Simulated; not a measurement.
**Al3GaN4: structure and electronic properties**

The task, for Al3GaN4: find the equilibrium cell, compute bands, density of states and charges and locate the band edges and the effective masses.

Computed with an electronic-structure code (DFT PBE, scalar-relativistic, plane waves, PAW, unless a step's input says otherwise).

1 further run of the same task is left out (it didn't finish).

### Step 1. The system as given

The structure is monoclinic, space group Pm (No. 6). The conventional cell has a = 5.038 Å, b = 3.125 Å, c = 5.411 Å, α = 90.00°, β = 90.04°, γ = 90.00°. Al (site symmetry m) has 4 N at 1.87 to 1.90 Å as nearest neighbours. Around Al (site symmetry m) lie 4 N at 1.89 to 1.90 Å. Around Ga (site symmetry m) lie 4 N at 1.93 to 1.96 Å. Around N (site symmetry m) lie 3 Al at 1.89 Å and 1 Ga at 1.96 Å. N (site symmetry m) has 4 Al at 1.90 Å as nearest neighbours. N (site symmetry m) has 2 Al at 1.87 to 1.89 Å and 2 Ga at 1.93 Å as nearest neighbours. N (site symmetry m) is surrounded by 3 Al at 1.89 to 1.90 Å and 1 Ga at 1.95 Å.

Coordinates:

```
Al Ga N
1.0
     5.03769    0.00000    0.00000
     0.00000    3.12544    0.00000
    -0.00336    0.00000    5.41117
Al Ga N
3 1 4
Direct
  0.50010 0.50000 0.16728
  0.00076 0.50000 0.83496
  0.00089 0.00000 0.33158
  0.49971 0.00000 0.66616
  0.11014 0.00000 0.66630
  0.12259 0.50000 0.16717
  0.62590 0.50000 0.84128
  0.62351 0.00000 0.32526
```

The structure comes from the Materials Project (structure only).

### Step 2. A first look at the start

input.yaml reads:

```yaml
crystal:
  lattice:
    - [5.0376935905, 0.0, 0.0]
    - [0.0, 3.12543778, 0.0]
    - [-0.0033559659, 0.0, 5.4111720837]
  atoms:
    - { symbol: Al, position: [0.50009873, 0.5, 0.16728039] }
    - { symbol: Al, position: [0.00076357, 0.5, 0.83496431] }
    - { symbol: Al, position: [0.00088655, 0.0, 0.3315828] }
    - { symbol: Ga, position: [0.49971489, 0.0, 0.66616374] }
    - { symbol: "N", position: [0.11013543, 0.0, 0.66629554] }
    - { symbol: "N", position: [0.12258652, 0.5, 0.16717386] }
    - { symbol: "N", position: [0.62590355, 0.5, 0.84127752] }
    - { symbol: "N", position: [0.62350976, 0.0, 0.32526284] }
basis:
  ecutwfc: 420
kpoints:
  mp_grid: { grid: [4, 6, 4] }
hamiltonian:
  xc: pbe
scf:
  occupations: { method: gaussian, width: 0.1 }
output:
  forces: true
  stress: true
  eigenvalues: true
```

On the command line:

```bash
dft run input.yaml --threads 2 --pin off --max-ram 5120MiB --backend cpu --events-out ev --progress --plain --runs-dir out
```

What it wrote, shortened:

```text
Warning: RAYON_NUM_THREADS=2 ignored (pool sized by the plan → 2); use --threads N
[...]
Pseudopotentials: kind: paw
Pseudopotential: Al, paw, valence charge 3, recommended cutoff 420 eV (normal), Al.paw
Pseudopotential: Ga, paw, valence charge 13, recommended cutoff 420 eV (normal), Ga.paw
Pseudopotential: N, paw, valence charge 5, recommended cutoff 420 eV (normal), N.paw
Functional definition: PBE
[...]
Crystal: 8 atoms, lattice volume = 85.199 Å³
Basis set: ecut = 420 eV, 1681 PW (Γ), exchange–correlation on 72×48×80 points (8 copies of the dense FFT grid, shifted against one another)
Bands: 29, of which v1, the nominal top of the filled ones, is band 21 counted from 1 (20 counted from 0)
Symmetry: 2 space group operations
[...]
E sigma→0 (E₀):  -6940.605327 eV
Fermi energy:    9.609890 eV
[...]
--- Forces (eV/Å), atoms counted from 1 ---
  atom   1  Al    -0.00153809     0.00000000     0.01096126
  atom   2  Al     0.02312936     0.00000000     0.01747862
  atom   3  Al     0.01900760    -0.00000000    -0.01898472
  atom   4  Ga    -0.02154685     0.00000000    -0.00473624
  atom   5  N     -0.00944035     0.00000000    -0.00479779
  atom   6  N      0.00529869     0.00000000     0.00519560
  atom   7  N     -0.01331142    -0.00000000    -0.00627968
  atom   8  N     -0.00157686    -0.00000000     0.00118615
[...]
--- Stress (GPa, compression-positive) ---
        5.005593       0.000000      -0.013739
        0.000000       5.023297       0.000000
       -0.013765       0.000000       4.991292
  P = ⅓ Tr σ = 5.0067 GPa (50.067 kbar)
--- Band table (eV; the first three rows and the last of 40) ---
[... band rows left out ...]
[...]
```

It took 15 s on 2 threads of Intel Xeon at 2.50GHz (Skylake/Cascade Lake), shared host; peak memory 0.38 GiB.

From the probe: pressure 5.0 GPa, largest force 0.03 eV/Å, gap on this mesh 3.58 eV. By this gap the next run takes a mesh of 6×8×4 and a smearing of 0.02 eV.

[end of part 1 of 3]
